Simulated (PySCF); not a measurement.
# From one method to the next for RbGe (quartet)

Aim: see what other levels and later steps give for RbGe (quartet).

Computed with PySCF 2.14.0. Level: each script names its method and basis.

5 further runs of the same task are left out: 1 for a known fault of the program, 4 that didn't finish.

## (1) The starting structure

RbGe (quartet): 2 atoms, charge 0, spin multiplicity 4.

Bond lengths: Rb1–Ge2 3.220 Å.

## (2) The run that the others are compared with

input.py

```python
from pyscf import gto, scf, mp

mol = gto.M(
    atom='Rb 0 0 0; Ge 0 0 3.22',
    basis='jorge-dzp',
    charge=0,
    spin=3,
    verbose=4,
)
mf = scf.UHF(mol)
mf.kernel()
mp.MP2(mf, frozen=18).kernel()
mf.dip_moment()
print('orbital energies (hartree):', [e[max(0, n-3):n+3].round(4) for e, n in zip(mf.mo_energy, mol.nelec)])
```

Launch:

```console
$ OMP_NUM_THREADS=1 python input.py
```

Output:

```text
PySCF version 2.14.0

[INPUT] verbose = 4
[INPUT] num. atoms = 2
[INPUT] num. electrons = 69
[INPUT] charge = 0
[INPUT] spin (= nelec alpha-beta = 2S) = 3
[INPUT] symmetry False subgroup None
[INPUT] Mole.unit = angstrom
[INPUT] Symbol           X                Y                Z      unit          X                Y                Z       unit  Magmom
[INPUT]  1 Rb     0.000000000000   0.000000000000   0.000000000000 AA    0.000000000000   0.000000000000   0.000000000000 Bohr   0.0
[INPUT]  2 Ge     0.000000000000   0.000000000000   3.220000000000 AA    0.000000000000   0.000000000000   6.084918121099 Bohr   0.0

nuclear repulsion = 194.579446499776
number of shells = 33
number of NR pGTOs = 177
number of NR cGTOs = 79
basis = jorge-dzp
ecp = {}

******** <class 'pyscf.scf.uhf.UHF'> ********
method = UHF
initial guess = minao
damping factor = 0
level_shift factor = 0
DIIS = <class 'pyscf.scf.diis.CDIIS'>
diis_start_cycle = 1
diis_space = 8
diis_damp = 0
SCF conv_tol = 1e-09
SCF conv_tol_grad = None
SCF max_cycles = 50
direct_scf = True
direct_scf_tol = 1e-13
number electrons alpha = 36  beta = 33
Set gradient conv threshold to 3.16228e-05
init E= -5005.57485255431
[... the frontier-level lines of each cycle are left out ...]

cycle= 1 E= -5013.31470374363  delta_E= -7.74  |g|= 0.743  |ddm|= 1.54
cycle= 2 E= -5013.33483747289  delta_E= -0.0201  |g|= 0.182  |ddm|= 0.337
cycle= 3 E= -5013.33964642267  delta_E= -0.00481  |g|= 0.0707  |ddm|= 0.173
cycle= 4 E= -5013.34113785634  delta_E= -0.00149  |g|= 0.0139  |ddm|= 0.0684
cycle= 5 E= -5013.3420137406  delta_E= -0.000876  |g|= 0.00742  |ddm|= 0.0837
cycle= 6 E= -5013.34240046938  delta_E= -0.000387  |g|= 0.00223  |ddm|= 0.0824
cycle= 7 E= -5013.34242926129  delta_E= -2.88e-05  |g|= 0.000529  |ddm|= 0.0296
cycle= 8 E= -5013.3424303792  delta_E= -1.12e-06  |g|= 0.000249  |ddm|= 0.00501
cycle= 9 E= -5013.34243053997  delta_E= -1.61e-07  |g|= 9.65e-05  |ddm|= 0.00133
cycle= 10 E= -5013.34243058248  delta_E= -4.25e-08  |g|= 3.24e-05  |ddm|= 0.000693
cycle= 11 E= -5013.34243058887  delta_E= -6.39e-09  |g|= 7.62e-06  |ddm|= 0.000338
cycle= 12 E= -5013.34243058917  delta_E= -2.98e-10  |g|= 2.04e-06  |ddm|= 8.02e-05
Extra cycle  E= -5013.34243058917  delta_E= -3.64e-12  |g|= 1.14e-06  |ddm|= 6.77e-06
converged SCF energy = -5013.34243058917  <S^2> = 3.7524856  2S+1 = 4.0012426

******** <class 'pyscf.mp.ump2.UMP2'> ********
nocc = (np.int64(18), np.int64(15)), nmo = (61, 61)
frozen orbitals 18
E(UMP2) = -5013.72199726199  E_corr = -0.379566672819614
E(SCS-UMP2) = -5013.67830723101  E_corr = -0.335876641838293
E_corr(same-spin) = -0.138003883321434
E_corr(oppo-spin) = -0.241562789498179
Dipole moment(X, Y, Z, Debye): -0.00000,  0.00000, -11.63751
orbital energies (hartree): [array([-0.2069, -0.2008, -0.2008, -0.0128,  0.0204,  0.0204]), array([-0.8325, -0.8291, -0.3576, -0.0132,  0.0172,  0.0172])]
```

It took 1.6 s on 1 thread of Intel Xeon 6975P-C, shared host; peak memory 0.19 GiB.

In short: E(SCF) = -5013.342431 Eh, 12 cycles, E(MP2) − E(SCF) = -0.37957 Eh, ⟨S²⟩ = 3.752, μ = 11.64 D (of the SCF density).

No relativity is included for the heavy element. The bond length is a typed value, not an optimised one. The quartet is typed in the script; nothing here shows that it is the ground state.

## (3) Hf,lyp (UKS)

Variant 1 changes functional: none (Hartree–Fock) → hf,lyp; SCF type: UHF → UKS; step after the SCF: mp2 → analyze.

input.py

```python
from pyscf import gto, dft

mol = gto.M(
    atom='Rb 0 0 0; Ge 0 0 3.22',
    basis='jorge-dzp',
    charge=0,
    spin=3,
    verbose=4,
)
mf = dft.UKS(mol, xc='hf,lyp')
mf.kernel()
mf.analyze()
print('orbital energies (hartree):', [e[max(0, n-3):n+3].round(4) for e, n in zip(mf.mo_energy, mol.nelec)])
```

Launch:

```console
$ OMP_NUM_THREADS=1 python input.py
```

Output:

```text
[... 20 set-up lines left out, the same as in an earlier log ...]
******** <class 'pyscf.dft.uks.UKS'> ********
method = UKS
[... 13 set-up lines left out, the same as in an earlier log ...]
XC library pyscf.dft.libxc version 7.0.0
    S. Lehtola, C. Steigemann, M. J.T. Oliveira, and M. A.L. Marques.,  SoftwareX 7, 1–5 (2018)
XC functionals = hf,lyp
    C. Lee, W. Yang, and R. G. Parr.,  Phys. Rev. B 37, 785 (1988)
    B. Miehlich, A. Savin, H. Stoll, and H. Preuss.,  Chem. Phys. Lett. 157, 200 (1989)
radial grids:
    Treutler-Ahlrichs [JCP 102, 346 (1995); DOI:10.1063/1.469408] (M4) radial grids
[... 1 set-up line left out, the same as in an earlier log ...]
becke partition: Becke, JCP 88, 2547 (1988); DOI:10.1063/1.454033
pruning grids: <function nwchem_prune>
grids dens level: 3
symmetrized grids: False
atomic radii adjust function: <function treutler_atomic_radii_adjust>
small_rho_cutoff = 0
[... 1 set-up line left out, the same as in an earlier log ...]
tot grids = 42552
init E= -5008.904089817
[... the frontier-level lines of each cycle are left out ...]

cycle= 1 E= -5016.62694330209  delta_E= -7.72  |g|= 0.732  |ddm|= 1.54
cycle= 2 E= -5016.64322841817  delta_E= -0.0163  |g|= 0.159  |ddm|= 0.287
cycle= 3 E= -5016.64650130583  delta_E= -0.00327  |g|= 0.0626  |ddm|= 0.146
cycle= 4 E= -5016.64746655881  delta_E= -0.000965  |g|= 0.0108  |ddm|= 0.053
cycle= 5 E= -5016.64792203313  delta_E= -0.000455  |g|= 0.00536  |ddm|= 0.0612
cycle= 6 E= -5016.64811724149  delta_E= -0.000195  |g|= 0.00156  |ddm|= 0.0618
cycle= 7 E= -5016.6481330877  delta_E= -1.58e-05  |g|= 0.000396  |ddm|= 0.023
cycle= 8 E= -5016.64813388722  delta_E= -8e-07  |g|= 0.000163  |ddm|= 0.00408
cycle= 9 E= -5016.64813398922  delta_E= -1.02e-07  |g|= 5.91e-05  |ddm|= 0.00114
cycle= 10 E= -5016.64813400129  delta_E= -1.21e-08  |g|= 1.23e-05  |ddm|= 0.000421
cycle= 11 E= -5016.64813400224  delta_E= -9.52e-10  |g|= 2.61e-06  |ddm|= 0.000139
Extra cycle  E= -5016.64813400228  delta_E= -3.55e-11  |g|= 1.29e-06  |ddm|= 1.44e-05
converged SCF energy = -5016.64813400228  <S^2> = 3.7509942  2S+1 = 4.0004971
**** SCF Summaries ****
Total Energy =                       -5016.648134002277402
Nuclear Repulsion Energy =             194.579446499776395
One-electron Energy =                -7367.605540707501859
Two-electron Energy =                 2156.377960205448289
Two-electron Coulomb Energy =         2335.248025254421464
DFT Exchange-Correlation Energy =     -178.870065048973203
**** MO energy ****
                             alpha | beta                alpha | beta
MO #1   energy= -551.490069533519  | -551.489663522473  occ= 1 | 1
MO #2   energy= -405.135632176859  | -405.130370245475  occ= 1 | 1
MO #3   energy= -75.1025856221895  | -75.1021114612989  occ= 1 | 1
MO #4   energy= -67.9993139470369  | -67.9988878134218  occ= 1 | 1
MO #5   energy= -67.9991469186309  | -67.9988878134214  occ= 1 | 1
MO #6   energy= -67.9991469186303  | -67.9988449070814  occ= 1 | 1
MO #7   energy= -52.0461591753233  | -52.0440159210306  occ= 1 | 1
MO #8   energy= -46.1385757801695  | -46.133370586647   occ= 1 | 1
MO #9   energy= -46.1385432720904  | -46.1329613372037  occ= 1 | 1
MO #10  energy= -46.1385432720902  | -46.1329613372036  occ= 1 | 1
MO #11  energy= -12.1760459680955  | -12.175123533992   occ= 1 | 1
MO #12  energy= -9.55231798200814  | -9.55171467100428  occ= 1 | 1
MO #13  energy= -9.55231798200715  | -9.55171467100354  occ= 1 | 1
MO #14  energy= -9.5521301844659   | -9.55148913531395  occ= 1 | 1
MO #15  energy= -7.09563953120323  | -7.08553895605974  occ= 1 | 1
MO #16  energy= -5.06994115762973  | -5.05700301645175  occ= 1 | 1
MO #17  energy= -5.0689914546352   | -5.05495118987829  occ= 1 | 1
MO #18  energy= -5.06899145463431  | -5.05495118987778  occ= 1 | 1
MO #19  energy= -4.80469988819268  | -4.8043098825241   occ= 1 | 1
MO #20  energy= -4.80469988470928  | -4.80430987896144  occ= 1 | 1
MO #21  energy= -4.80440690336473  | -4.80403093584064  occ= 1 | 1
MO #22  energy= -4.80440690336415  | -4.80403093584004  occ= 1 | 1
MO #23  energy= -4.8043681066225   | -4.80392691317259  occ= 1 | 1
MO #24  energy= -1.58404879675204  | -1.5803356112139   occ= 1 | 1
MO #25  energy= -1.53547542535012  | -1.52930036370067  occ= 1 | 1
MO #26  energy= -1.53502548539743  | -1.52873981079706  occ= 1 | 1
MO #27  energy= -1.53502548539705  | -1.5287398107956   occ= 1 | 1
MO #28  energy= -1.53381374958749  | -1.52722428930985  occ= 1 | 1
MO #29  energy= -1.53381215450331  | -1.52722296612822  occ= 1 | 1
MO #30  energy= -0.87342143022348  | -0.870757282378577 occ= 1 | 1
MO #31  energy= -0.872586693953676 | -0.87075728237773  occ= 1 | 1
MO #32  energy= -0.872586693952812 | -0.868189130283682 occ= 1 | 1
MO #33  energy= -0.573855897377677 | -0.405115137224482 occ= 1 | 1
MO #34  energy= -0.218253235235515 | -0.0293607310744248 occ= 1 | 0
MO #35  energy= -0.211598238455345 | 0.00617237530687923 occ= 1 | 0
MO #36  energy= -0.211598238454209 | 0.00617237530743531 occ= 1 | 0
MO #37  energy= -0.0178511991257768 | 0.0326269862188054 occ= 0 | 0
MO #38  energy= 0.0192858683702382 | 0.0579516328417686 occ= 0 | 0
MO #39  energy= 0.0192858683704332 | 0.0579516328417938 occ= 0 | 0
MO #40  energy= 0.0362108077925564 | 0.059449339781172  occ= 0 | 0
MO #41  energy= 0.0681722526118683 | 0.0711039212124952 occ= 0 | 0
MO #42  energy= 0.0688510489035828 | 0.120925753193603  occ= 0 | 0
MO #43  energy= 0.0688510489037424 | 0.120925753194081  occ= 0 | 0
MO #44  energy= 0.111162340008406  | 0.139867918902497  occ= 0 | 0
MO #45  energy= 0.424280758132209  | 0.424560065643937  occ= 0 | 0
MO #46  energy= 0.424280994369923  | 0.42456032916817   occ= 0 | 0
MO #47  energy= 0.427578068324876  | 0.43146721262315   occ= 0 | 0
MO #48  energy= 0.427578068325787  | 0.431467212623254  occ= 0 | 0
MO #49  energy= 0.432810156124686  | 0.444381329187383  occ= 0 | 0
MO #50  energy= 0.595162450706448  | 0.622688952452736  occ= 0 | 0
MO #51  energy= 0.751909938423933  | 0.796316459647268  occ= 0 | 0
MO #52  energy= 0.75190993842399   | 0.796316459648119  occ= 0 | 0
MO #53  energy= 0.826140322794559  | 0.854184944334607  occ= 0 | 0
MO #54  energy= 2.17144214203304   | 2.21371943518715   occ= 0 | 0
MO #55  energy= 2.17144214203384   | 2.21422372468663   occ= 0 | 0
MO #56  energy= 2.17192949742606   | 2.21422372468699   occ= 0 | 0
MO #57  energy= 2.17384539924346   | 2.21872753581874   occ= 0 | 0
MO #58  energy= 2.17384674115293   | 2.21872926387859   occ= 0 | 0
MO #59  energy= 10.2281874751201   | 10.2298112274311   occ= 0 | 0
MO #60  energy= 10.2283984338894   | 10.230035742614    occ= 0 | 0
MO #61  energy= 10.2283984338898   | 10.2300357426144   occ= 0 | 0
MO #62  energy= 10.2290144588615   | 10.2306923718329   occ= 0 | 0
MO #63  energy= 10.2290220575305   | 10.230700125289    occ= 0 | 0
MO #64  energy= 10.2300211187087   | 10.2317660615355   occ= 0 | 0
MO #65  energy= 10.2300211187093   | 10.2317660615357   occ= 0 | 0
MO #66  energy= 19.7731234126337   | 19.7852565593982   occ= 0 | 0
MO #67  energy= 19.7731234126346   | 19.7852565593991   occ= 0 | 0
MO #68  energy= 19.8123351651201   | 19.8233653634087   occ= 0 | 0
MO #69  energy= 22.5050078262986   | 22.5056098587272   occ= 0 | 0
MO #70  energy= 22.5050078262991   | 22.5056098587277   occ= 0 | 0
MO #71  energy= 22.5391664788075   | 22.5402033465226   occ= 0 | 0
MO #72  energy= 30.718549351779    | 30.7258150363158   occ= 0 | 0
MO #73  energy= 66.7125236342722   | 66.7137655079561   occ= 0 | 0
MO #74  energy= 122.923706256869   | 122.929045965799   occ= 0 | 0
MO #75  energy= 122.92370625687    | 122.929045965799   occ= 0 | 0
MO #76  energy= 122.956752934251   | 122.961718514996   occ= 0 | 0
MO #77  energy= 394.347181115473   | 394.350509912232   occ= 0 | 0
MO #78  energy= 1426.32856927742   | 1426.32894216055   occ= 0 | 0
MO #79  energy= 2684.48038320543   | 2684.48127538516   occ= 0 | 0

To work with the spin densities directly, `use mulliken_meta_spin()` only printing them here.

 ** Mulliken spin pop alpha/beta on meta-lowdin orthogonal AOs **
 ** Mulliken Spin Density (per AO)  **
spin_pop of  0 Rb 1s        0.00000
spin_pop of  0 Rb 2s        0.00000
spin_pop of  0 Rb 3s        0.00001
spin_pop of  0 Rb 4s        0.00013
spin_pop of  0 Rb 5s        0.09341
spin_pop of  0 Rb 6s        0.00294
spin_pop of  0 Rb 7s        0.00274
spin_pop of  0 Rb 8s        0.00046
spin_pop of  0 Rb 2px       0.00000
spin_pop of  0 Rb 2py       0.00000
spin_pop of  0 Rb 2pz       0.00000
spin_pop of  0 Rb 3px       0.00000
spin_pop of  0 Rb 3py       0.00000
spin_pop of  0 Rb 3pz       0.00001
spin_pop of  0 Rb 4px      -0.00002
spin_pop of  0 Rb 4py      -0.00002
spin_pop of  0 Rb 4pz      -0.00026
spin_pop of  0 Rb 5px       0.01727
spin_pop of  0 Rb 5py       0.01727
spin_pop of  0 Rb 5pz      -0.00013
spin_pop of  0 Rb 6px       0.00021
spin_pop of  0 Rb 6py       0.00021
spin_pop of  0 Rb 6pz       0.00055
spin_pop of  0 Rb 7px       0.00058
spin_pop of  0 Rb 7py       0.00058
spin_pop of  0 Rb 7pz       0.00108
spin_pop of  0 Rb 3dxy      0.00000
spin_pop of  0 Rb 3dyz      0.00000
spin_pop of  0 Rb 3dz^2     0.00000
spin_pop of  0 Rb 3dxz      0.00000
spin_pop of  0 Rb 3dx2-y2    0.00000
spin_pop of  0 Rb 4dxy     -0.00000
spin_pop of  0 Rb 4dyz      0.00120
spin_pop of  0 Rb 4dz^2     0.00363
spin_pop of  0 Rb 4dxz      0.00120
spin_pop of  0 Rb 4dx2-y2   -0.00000
spin_pop of  1 Ge 1s       -0.00000
spin_pop of  1 Ge 2s        0.00000
spin_pop of  1 Ge 3s        0.00002
spin_pop of  1 Ge 4s        0.01838
spin_pop of  1 Ge 5s        0.00141
spin_pop of  1 Ge 6s        0.00003
spin_pop of  1 Ge 7s        0.00019
spin_pop of  1 Ge 8s        0.00011
spin_pop of  1 Ge 2px       0.00000
spin_pop of  1 Ge 2py       0.00000
spin_pop of  1 Ge 2pz       0.00000
spin_pop of  1 Ge 3px       0.00004
spin_pop of  1 Ge 3py       0.00004
spin_pop of  1 Ge 3pz       0.00004
spin_pop of  1 Ge 4px       0.97142
spin_pop of  1 Ge 4py       0.97142
spin_pop of  1 Ge 4pz       0.86834
spin_pop of  1 Ge 5px       0.00819
spin_pop of  1 Ge 5py       0.00819
spin_pop of  1 Ge 5pz       0.00611
spin_pop of  1 Ge 6px       0.00005
spin_pop of  1 Ge 6py       0.00005
spin_pop of  1 Ge 6pz       0.00004
spin_pop of  1 Ge 7px       0.00105
spin_pop of  1 Ge 7py       0.00105
spin_pop of  1 Ge 7pz       0.00076
spin_pop of  1 Ge 3dxy      0.00004
spin_pop of  1 Ge 3dyz      0.00003
spin_pop of  1 Ge 3dz^2     0.00003
spin_pop of  1 Ge 3dxz      0.00003
spin_pop of  1 Ge 3dx2-y2    0.00004
spin_pop of  1 Ge 4dxy     -0.00004
spin_pop of  1 Ge 4dyz     -0.00003
spin_pop of  1 Ge 4dz^2    -0.00003
spin_pop of  1 Ge 4dxz     -0.00003
spin_pop of  1 Ge 4dx2-y2   -0.00004
spin_pop of  1 Ge 4f-3     -0.00000
spin_pop of  1 Ge 4f-2     -0.00000
spin_pop of  1 Ge 4f-1     -0.00000
spin_pop of  1 Ge 4f+0     -0.00000
spin_pop of  1 Ge 4f+1     -0.00000
spin_pop of  1 Ge 4f+2     -0.00000
spin_pop of  1 Ge 4f+3     -0.00000
 ** Mulliken Spin Density (per atom)  **
spin density of  0 Rb =      0.14304
spin density of  1 Ge =      2.85696
 ** Mulliken pop alpha/beta on meta-lowdin orthogonal AOs **
 ** Mulliken pop       alpha | beta **
pop of  0 Rb 1s        0.99906 | 0.99906
pop of  0 Rb 2s        0.99904 | 0.99904
pop of  0 Rb 3s        0.99827 | 0.99826
pop of  0 Rb 4s        0.99959 | 0.99946
pop of  0 Rb 5s        0.13773 | 0.04433
pop of  0 Rb 6s        0.00351 | 0.00058
pop of  0 Rb 7s        0.00309 | 0.00035
pop of  0 Rb 8s        0.00348 | 0.00302
pop of  0 Rb 2px       0.99992 | 0.99992
pop of  0 Rb 2py       0.99992 | 0.99992
pop of  0 Rb 2pz       0.99992 | 0.99992
pop of  0 Rb 3px       0.99997 | 0.99996
pop of  0 Rb 3py       0.99997 | 0.99996
pop of  0 Rb 3pz       0.99995 | 0.99994
pop of  0 Rb 4px       0.99981 | 0.99982
pop of  0 Rb 4py       0.99981 | 0.99982
pop of  0 Rb 4pz       0.99940 | 0.99966
pop of  0 Rb 5px       0.01727 | 0.00000
pop of  0 Rb 5py       0.01727 | 0.00000
pop of  0 Rb 5pz       0.00118 | 0.00131
pop of  0 Rb 6px       0.00034 | 0.00013
pop of  0 Rb 6py       0.00034 | 0.00013
pop of  0 Rb 6pz       0.00067 | 0.00013
pop of  0 Rb 7px       0.00063 | 0.00005
pop of  0 Rb 7py       0.00063 | 0.00005
pop of  0 Rb 7pz       0.00114 | 0.00006
pop of  0 Rb 3dxy      1.00000 | 1.00000
pop of  0 Rb 3dyz      1.00000 | 1.00000
pop of  0 Rb 3dz^2     1.00000 | 1.00000
pop of  0 Rb 3dxz      1.00000 | 1.00000
pop of  0 Rb 3dx2-y2    1.00000 | 1.00000
pop of  0 Rb 4dxy      0.00000 | 0.00000
pop of  0 Rb 4dyz      0.00131 | 0.00012
pop of  0 Rb 4dz^2     0.00457 | 0.00094
pop of  0 Rb 4dxz      0.00131 | 0.00012
pop of  0 Rb 4dx2-y2    0.00000 | 0.00000
pop of  1 Ge 1s        0.99943 | 0.99943
pop of  1 Ge 2s        0.99947 | 0.99947
pop of  1 Ge 3s        0.99943 | 0.99941
pop of  1 Ge 4s        0.95855 | 0.94016
pop of  1 Ge 5s        0.00444 | 0.00303
pop of  1 Ge 6s        0.00028 | 0.00025
pop of  1 Ge 7s        0.00085 | 0.00066
pop of  1 Ge 8s        0.00152 | 0.00141
pop of  1 Ge 2px       0.99991 | 0.99991
pop of  1 Ge 2py       0.99991 | 0.99991
pop of  1 Ge 2pz       0.99991 | 0.99991
pop of  1 Ge 3px       0.99991 | 0.99987
pop of  1 Ge 3py       0.99991 | 0.99987
pop of  1 Ge 3pz       0.99990 | 0.99986
pop of  1 Ge 4px       0.97146 | 0.00004
pop of  1 Ge 4py       0.97146 | 0.00004
pop of  1 Ge 4pz       0.87845 | 0.01011
pop of  1 Ge 5px       0.00826 | 0.00006
pop of  1 Ge 5py       0.00826 | 0.00006
pop of  1 Ge 5pz       0.00623 | 0.00011
pop of  1 Ge 6px       0.00007 | 0.00002
pop of  1 Ge 6py       0.00007 | 0.00002
pop of  1 Ge 6pz       0.00006 | 0.00002
pop of  1 Ge 7px       0.00116 | 0.00011
pop of  1 Ge 7py       0.00116 | 0.00011
pop of  1 Ge 7pz       0.00087 | 0.00012
pop of  1 Ge 3dxy      0.99999 | 0.99995
pop of  1 Ge 3dyz      0.99998 | 0.99995
pop of  1 Ge 3dz^2     0.99998 | 0.99995
pop of  1 Ge 3dxz      0.99998 | 0.99995
pop of  1 Ge 3dx2-y2    0.99999 | 0.99995
pop of  1 Ge 4dxy      0.00001 | 0.00005
pop of  1 Ge 4dyz      0.00001 | 0.00004
pop of  1 Ge 4dz^2     0.00002 | 0.00005
pop of  1 Ge 4dxz      0.00001 | 0.00004
pop of  1 Ge 4dx2-y2    0.00001 | 0.00005
pop of  1 Ge 4f-3      0.00000 | 0.00000
pop of  1 Ge 4f-2      0.00000 | 0.00000
pop of  1 Ge 4f-1      0.00000 | 0.00000
pop of  1 Ge 4f+0      0.00000 | 0.00000
pop of  1 Ge 4f+1      0.00000 | 0.00000
pop of  1 Ge 4f+2      0.00000 | 0.00000
pop of  1 Ge 4f+3      0.00000 | 0.00000
In total            36.00000 | 33.00000
 ** Mulliken atomic charges   ( Nelec_alpha | Nelec_beta ) **
charge of  0Rb =      0.76487  (    18.18908     18.04604 )
charge of  1Ge =     -0.76487  (    17.81092     14.95396 )
Dipole moment(X, Y, Z, Debye):  0.00000, -0.00000, -11.72958
orbital energies (hartree): [array([-0.2183, -0.2116, -0.2116, -0.0179,  0.0193,  0.0193]), array([-0.8708, -0.8682, -0.4051, -0.0294,  0.0062,  0.0062])]
```

Run time: 4 s. Hardware: 1 thread of Intel Xeon 6975P-C, shared host; peak memory 0.29 GiB.

Result: E(SCF) = -5016.648134 Eh, 11 cycles, ⟨S²⟩ = 3.751, μ = 11.73 D.

(Part 1 of 4 ends here.)
